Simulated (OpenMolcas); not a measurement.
# Tc²⁺ among point charges: CASSCF and CASPT2 levels and susceptibility

Aim: the splitting of the states of Tc²⁺ in the field of 6 point charges, its lowest levels with spin-orbit coupling and its magnetic susceptibility.

The numbers are computed with OpenMolcas 26.06 (state-averaged CASSCF and CASPT2, spin-orbit coupling by RASSI with atomic mean-field integrals), except any that are marked as measured or tabulated.

### 1 The atom as given

- Species: Tc²⁺ (technetium, Z = 43, 41 electrons)
- Basis: ANO-RCC-VDZP [6s5p3d1f], 43 functions
- Scalar Hamiltonian: DKH2, point nucleus
- Inactive shells: 1s 2s 2p 3s 3p 3d 4s 4p
- Active space: 5 electrons in 5 orbitals (4d)
- Some configurations of this space: 4d⁵
- Orbitals: optimised for each spin and parity, averaged over all roots

Outer shells as boxes (Hund's rule):

4d5
```
4d [↑ ][↑ ][↑ ][↑ ][↑ ]
```

The ion sits among 6 point charges of -1.7 e arranged as an octahedron (Oh), 2.07 Å from the ion.

The work runs as a chain of OpenMolcas steps in one folder; each step below is one input file. Labels, J, g values, rates, χT and fits are worked out afterwards by a script from the matrices that RASSI stores. The input lists half of the charges; inversion (Group=XYZ) makes the rest.

### 2 One- and two-electron integrals

File a.inp:

```
&GATEWAY
Coord
1

Tc 0.0 0.0 0.0
Basis=ANO-RCC-VDZP
Group=XYZ
NoMove
AngMom=0.0 0.0 0.0
AMFI
XField
3 Angstrom 0
2.070000 0.000000 0.000000 -1.700000
0.000000 2.070000 0.000000 -1.700000
0.000000 0.000000 2.070000 -1.700000
&SEWARD
```

Run with:

```
$ OMP_NUM_THREADS=1 MOLCAS_MEM=1689 MOLCAS_PROJECT=a pymolcas a.inp > a.log
```

The log of the run:

```text
Basis set label: TC.ANO-RCC...6S5P3D1F.

      Electronic valence basis set:
      ------------------
      Associated Effective Charge  43.000000 au
      Associated Actual Charge     43.000000 au
      Nuclear Model: Point charge

      Shell  nPrim  nBasis  Cartesian Spherical Contaminant
         s      21       6        X
         p      18       5        X
         d      13       3                 X
         f       6       1                 X
                  Relativistic Douglas-Kroll-Hess integrals:
                    - DKH order of Hamiltonian: 2
                    - DKH order of Properties : 0
                  Atomic mean-field integrals
```

### 3 CASSCF: sextets of even parity, 1 root

File a.inp:

```
&RASSCF
FileOrb=start.orb
Symmetry=1
Spin=6
nActEl=5 0 0
Inactive=9 9
Ras2=5 0
CIRoot=1 1 1
SDav=1
CIMx=300
Iter=120 100
PrWF=0.3
OrbListing=Nothing
MaxOrb=0
>>> COPY $Project.JobIph JOB001
```

start.orb holds the contracted functions of the basis, ordered by shell, or the orbitals of the step before.

The log of the run, cut to the lines that bear on the results:

```text
[...]
      Number of active orbitals                  5
[...]
      Spin quantum number                      2.5
[...]
      Active orbitals                            5   0
[...]
      Number of CSFs                             1
      Number of root(s) required                 1
[...]
      Convergence after 10 iterations
[...]
      Natural orbitals and occupation numbers for root  1
      sym 1:   1.000000   1.000000   1.000000   1.000000   1.000000
::    RASSCF root number  1 Total energy:  -4286.99587676
```

### 4 CASSCF: quartets of even parity, 24 roots

File a.inp:

```
&RASSCF
FileOrb=start.orb
Symmetry=1
Spin=4
nActEl=5 0 0
Inactive=9 9
Ras2=5 0
CIRoot=24 24 1
SDav=24
CIMx=300
Iter=120 100
PrWF=0.3
OrbListing=Nothing
MaxOrb=0
>>> COPY $Project.JobIph JOB002
```

The log of the run, cut to the lines that bear on the results:

```text
[...]
      Number of active orbitals                  5
[...]
      Spin quantum number                      1.5
[...]
      Active orbitals                            5   0
[...]
      Number of CSFs                            24
      Number of root(s) required                24
[...]
      Convergence after  8 iterations
[...]
      Natural orbitals and occupation numbers for root  1
      sym 1:   1.955435   1.004640   0.992335   1.003137   0.044454
      Natural orbitals and occupation numbers for root  2
      sym 1:   1.009508   1.949287   0.050384   1.006603   0.984218
      Natural orbitals and occupation numbers for root  3
      sym 1:   1.007164   1.951449   0.048296   1.006189   0.986903
::    RASSCF root number  1 Total energy:  -4286.92962994
::    RASSCF root number  2 Total energy:  -4286.92962994
::    RASSCF root number  3 Total energy:  -4286.92962994
[...]
::    RASSCF root number 21 Total energy:  -4286.80581323
::    RASSCF root number 22 Total energy:  -4286.78151738
::    RASSCF root number 23 Total energy:  -4286.78151738
::    RASSCF root number 24 Total energy:  -4286.78151738
```

### 5 Reference wave functions, doublets of even parity, 75 roots

File a.inp:

```
&RASSCF
FileOrb=start.orb
Symmetry=1
Spin=2
nActEl=5 0 0
Inactive=9 9
Ras2=5 0
CIRoot=75 75 1
SDav=75
CIMx=300
Iter=120 100
PrWF=0.3
OrbListing=Nothing
MaxOrb=0
>>> COPY $Project.JobIph JOB003
```

The log of the run, cut to the lines that bear on the results:

```text
[...]
      Number of active orbitals                  5
[...]
      Spin quantum number                      0.5
[...]
      Active orbitals                            5   0
[...]
      Number of CSFs                            75
      Number of root(s) required                75
[...]
      Convergence after  7 iterations
[...]
      Natural orbitals and occupation numbers for root  1
      sym 1:   0.026259   1.906327   1.057943   1.906277   0.103193
      Natural orbitals and occupation numbers for root  2
      sym 1:   0.102753   1.057421   1.906635   1.906849   0.026343
      Natural orbitals and occupation numbers for root  3
      sym 1:   0.026355   1.057346   1.906704   1.906906   0.102690
::    RASSCF root number  1 Total energy:  -4286.91430076
::    RASSCF root number  2 Total energy:  -4286.91430076
::    RASSCF root number  3 Total energy:  -4286.91430076
[...]
::    RASSCF root number 27 Total energy:  -4286.81037104
::    RASSCF root number 28 Total energy:  -4286.80931790
::    RASSCF root number 29 Total energy:  -4286.80931790
::    RASSCF root number 30 Total energy:  -4286.80931790
```

### 6 State interaction with spin-orbit coupling

File a.inp:

```
&RASSI
NrOfJobIphs=3 1 24 75
1
1 2 3 4 5 6 7 8 9 10 11 12 13 14 15 16 17 18 19 20 21 22 23 24
1 2 3 4 5 6 7 8 9 10 11 12 13 14 15 16 17 18 19 20 21 22 23 24 25 26 27
28 29 30 31 32 33 34 35 36 37 38 39 40 41 42 43 44 45 46 47 48 49 50 51
52 53 54 55 56 57 58 59 60 61 62 63 64 65 66 67 68 69 70 71 72 73 74 75
IphNames
JOB001
JOB002
JOB003
EJob
SpinOrbit
DIPRint=1.0
SOCoupling=1000.0
Subsets=2
Property=9
'ANGMOM' 1 'ANGMOM' 2 'ANGMOM' 3 'MLTPL  1' 1 'MLTPL  1' 2 'MLTPL  1' 3
'AMFI' 1 'AMFI' 2 'AMFI' 3
SOProperty=3
'ANGMOM' 1 'ANGMOM' 2 'ANGMOM' 3
```

The log of the run:

```text
SPIN-FREE ENERGIES:
  (Shifted by EMIN (a.u.) =      -4286.9958767646)

 SF State       Relative EMIN(au)   Rel lowest level(eV)    D:o, cm**(-1)      L_eff

     1             0.0000000000        0.0000000000              0.0000         0.0
     2             0.0662468201        1.8026678099          14539.4964         3.1
     3             0.0662468201        1.8026678099          14539.4964         3.1
     4             0.0662468201        1.8026678099          14539.4964         3.1
    26             0.0815760077        2.2197962543          17903.8642         4.6
    27             0.0815760077        2.2197962543          17903.8642         4.6
    28             0.0815760077        2.2197962543          17903.8642         4.6
     5             0.0875552654        2.3825001440          19216.1596         3.5
     6             0.0875552654        2.3825001440          19216.1596         3.5
     7             0.0875552654        2.3825001440          19216.1596         3.5
     8             0.1066884272        2.9031400012          23415.4032         3.9
     9             0.1066884272        2.9031400012          23415.4032         3.9
    10             0.1077913643        2.9331524484          23657.4699         4.0
    29             0.1141847573        3.1071255334          25060.6575         4.9
    30             0.1179439769        3.2094191119          25885.7109         5.4
    31             0.1179439769        3.2094191119          25885.7109         5.4
    32             0.1179439769        3.2094191119          25885.7109         5.4
    11             0.1180773417        3.2130481521          25914.9810         2.7
    12             0.1180773417        3.2130481521          25914.9810         2.7
    13             0.1180773417        3.2130481521          25914.9810         2.7
    33             0.1219972245        3.3197135961          26775.2959         5.0
    34             0.1219972245        3.3197135961          26775.2959         5.0
    35             0.1219972245        3.3197135961          26775.2959         5.0
    36             0.1288042845        3.5049431369          28269.2729         4.9
    37             0.1288042845        3.5049431369          28269.2729         4.9
    14             0.1343106303        3.6547784371          29477.7761         2.1
    15             0.1343106303        3.6547784371          29477.7761         2.1
    38             0.1500872603        4.0840824099          32940.3461         3.9
    39             0.1500872603        4.0840824099          32940.3461         3.9
    40             0.1500872603        4.0840824099          32940.3461         3.9
    41             0.1524189466        4.1475308259          33452.0921         5.9
    17             0.1532366826        4.1697825568          33631.5644         2.5
    18             0.1532366826        4.1697825568          33631.5644         2.5
    16             0.1532366826        4.1697825568          33631.5644         2.5
    42             0.1556887614        4.2365070196          34169.7335         4.5
    43             0.1556887614        4.2365070196          34169.7335         4.5
    44             0.1593473373        4.3360619420          34972.6981         5.0
    45             0.1593473373        4.3360619420          34972.6981         5.0
    46             0.1593473373        4.3360619420          34972.6981         5.0
    47             0.1694414563        4.6107369129          37188.1012         3.3
Eigenvalues of complex Hamiltonian:
   -----------------------------------
  (Shifted by EMIN (a.u.) =      -4286.9958767646)

 SO State       Relative EMIN(au)   Rel lowest level(eV)    D:o, cm**(-1)     J-value

     1            -0.0007274033        0.0000000000              0.0000         2.0
     2            -0.0007274033        0.0000000000              0.0000         2.0
     3            -0.0007253791        0.0000550826              0.4443         2.2
     4            -0.0007253791        0.0000550826              0.4443         1.9
     5            -0.0007253791        0.0000550826              0.4443         2.2
     6            -0.0007253791        0.0000550826              0.4443         1.6
     7             0.0627200156        1.7264922213          13925.0989         3.1
     8             0.0627200156        1.7264922213          13925.0989         3.1
     9             0.0647470991        1.7816519738          14369.9923         2.9
    10             0.0647470991        1.7816519740          14369.9923         3.2
    11             0.0647470991        1.7816519738          14369.9923         2.9
    12             0.0647470991        1.7816519740          14369.9923         3.2
    13             0.0658172445        1.8107721148          14604.8621         3.0
    14             0.0658172445        1.8107721148          14604.8621         3.0
    15             0.0658172445        1.8107721147          14604.8621         2.6
    16             0.0658172445        1.8107721147          14604.8621         2.6
    17             0.0665882728        1.8317528622          14774.0832         2.5
    18             0.0665882728        1.8317528622          14774.0832         2.5
    19             0.0788929701        2.1665807344          17474.6521         3.6
    20             0.0788929701        2.1665807344          17474.6521         3.6
    21             0.0818607472        2.2473380633          18126.0039         3.3
    22             0.0818607472        2.2473380633          18126.0039         3.3
    23             0.0818607472        2.2473380635          18126.0039         3.6
    24             0.0818607472        2.2473380635          18126.0039         3.6
    25             0.0866689256        2.3781752623          19181.2771         2.6
    26             0.0866689256        2.3781752623          19181.2771         2.6
    27             0.0874794437        2.4002305846          19359.1652         3.6
    28             0.0874794437        2.4002305846          19359.1652         3.6
    29             0.0875794065        2.4029507111          19381.1045         3.0
    30             0.0875794065        2.4029507111          19381.1045         3.0
    31             0.0875794065        2.4029507112          19381.1045         3.8
    32             0.0875794065        2.4029507112          19381.1045         3.8
    33             0.0885976401        2.4306582568          19604.5810         3.0
    34             0.0885976401        2.4306582572          19604.5810         3.3
    35             0.0885976401        2.4306582568          19604.5810         3.0
    36             0.0885976401        2.4306582572          19604.5810         3.3
    37             0.1050496787        2.8783410345          23215.3861         4.0
    38             0.1050496787        2.8783410345          23215.3861         4.0
    39             0.1050496787        2.8783410339          23215.3861         3.0
    40             0.1050496787        2.8783410339          23215.3861         3.0
    41             0.1051690790        2.8815900812          23241.5914         3.6
Weights of the five most important spin-orbit-free states for each spin-orbit state.

 SO State  Total energy (au)           Spin-free states, spin, and weights
 -------------------------------------------------------------------------------------------------------
    1        -0.000727       1 2.5  0.9915    4 1.5  0.0022    3 1.5  0.0022    2 1.5  0.0022   16 1.5  0.0004
    2        -0.000727       1 2.5  0.9915    3 1.5  0.0022    2 1.5  0.0022    4 1.5  0.0022   17 1.5  0.0004
    3        -0.000725       1 2.5  0.9916    4 1.5  0.0029    2 1.5  0.0029    3 1.5  0.0008   16 1.5  0.0006
    4        -0.000725       1 2.5  0.9916    3 1.5  0.0026    2 1.5  0.0021    4 1.5  0.0019   17 1.5  0.0005
    5        -0.000725       1 2.5  0.9916    2 1.5  0.0029    3 1.5  0.0019    4 1.5  0.0018   18 1.5  0.0006
    6        -0.000725       1 2.5  0.9916    3 1.5  0.0035    4 1.5  0.0021    2 1.5  0.0010   17 1.5  0.0007
    7         0.062720       4 1.5  0.2710    3 1.5  0.2710    2 1.5  0.2710   26 0.5  0.0563   27 0.5  0.0563
    8         0.062720       4 1.5  0.2710    3 1.5  0.2710    2 1.5  0.2710   26 0.5  0.0563   27 0.5  0.0563
    9         0.064747       4 1.5  0.3894    3 1.5  0.3268    2 1.5  0.2243   26 0.5  0.0292   27 0.5  0.0132
   10         0.064747       2 1.5  0.4027    3 1.5  0.3002    4 1.5  0.2376   28 0.5  0.0272   27 0.5  0.0172
   11         0.064747       4 1.5  0.3894    3 1.5  0.3268    2 1.5  0.2242   26 0.5  0.0292   27 0.5  0.0132
   12         0.064747       2 1.5  0.4027    3 1.5  0.3002    4 1.5  0.2375   28 0.5  0.0272   27 0.5  0.0172
```

Time for these steps: 20 s (1 thread, shared host).

States without spin-orbit coupling:

| state | degeneracy | E (cm-1) | free-ion L (%) |
| --- | --- | --- | --- |
| 6A1 | 1 | 0 | S (100) |
| 4T1 | 3 | 14539 | G (60) |
| 2T2 | 3 | 17904 | I (34) |
| 4T2 | 3 | 19216 | G (64) |
| 4E | 2 | 23415 | G (98) |
| 4A1 | 1 | 23657 | G (100) |
| 2A2 | 1 | 25061 | I (57) |
| 2T1 | 3 | 25886 | I (62) |
| 4T2 | 3 | 25915 | D (67) |
| 2T2 | 3 | 26775 | I (54) |
| 2E | 2 | 28269 | I (42) |
| 4E | 2 | 29478 | D (98) |
| 2T1 | 3 | 32940 | F (43) |
| 2A1 | 1 | 33452 | I (95) |
| 4T1 | 3 | 33632 | P (46) |
| 2E | 2 | 34170 | I (47) |
| 2T2 | 3 | 34973 | I (58) |
| 2T2 | 3 | 37188 | D (47) |
| 2A1 | 1 | 38680 | G (88) |
| 2E | 2 | 40714 | G (78) |
| 2T1 | 3 | 40945 | H (72) |
| 4A2 | 1 | 41274 | F (100) |
| 2T2 | 3 | 41562 | F (63) |
| 4T1 | 3 | 41714 | F (61) |

With spin-orbit coupling:

```tsv
E (cm-1)	Degeneracy	Label	2S+1	g
0.0	2	Γ7	6	3.33 3.33 3.33
0.4	4	Γ8	6	
13925	2	Γ7	4	2.40 2.40 2.40
14370	4	Γ8	4	
14605	4	Γ8	4	
14774	2	Γ6	4	2.90 2.90 2.90
17475	2	Γ7	2	1.78 1.78 1.78
18126	4	Γ8	2	
19181	2	Γ7	4	1.44 1.44 1.44
19359	2	Γ6	4	3.28 3.28 3.28
19381	4	Γ8	4	
19605	4	Γ8	4	
23215	4	Γ8	4	
23242	2	Γ7	4	2.12 2.12 2.12
23411	2	Γ6	4	1.55 1.55 1.55
23576	4	Γ8	4	
24876	2	Γ7	2	2.81 2.81 2.81
25511	4	Γ8	4	
25571	2	Γ6	4	2.46 2.46 2.46
25967	4	Γ8	2	
26221	4	Γ8	4	
26520	2	Γ6	2	0.18 0.18 0.18
26963	2	Γ7	4	3.11 3.11 3.11
27044	4	Γ8	2
```

The table of states holds 24 of 43 computed; the rest, higher up, is left out. Principal g values are given for doublets only; a zero marks a field direction without first-order Zeeman splitting.

Powder χT (cm³ K/mol): 4.35 at 2 K, 4.37 at 5 K, 4.37 at 10 K, 4.37 at 20 K, 4.37 at 50 K, 4.37 at 100 K, 4.37 at 150 K, 4.37 at 200 K, 4.37 at 250 K, 4.37 at 300 K.

A ligand-field fit to the states below 45000 cm-1 gives 10Dq = 11046 cm-1, B = 818 cm-1 and C = 3077 cm-1 (C/B = 3.76), with a deviation of 418 cm-1.

(Continued in part 2 of 2.)

Cost: of two timed runs behind this, the shorter took 5.7 s of wall time and the longer 21 s, on one thread (processor not recorded).
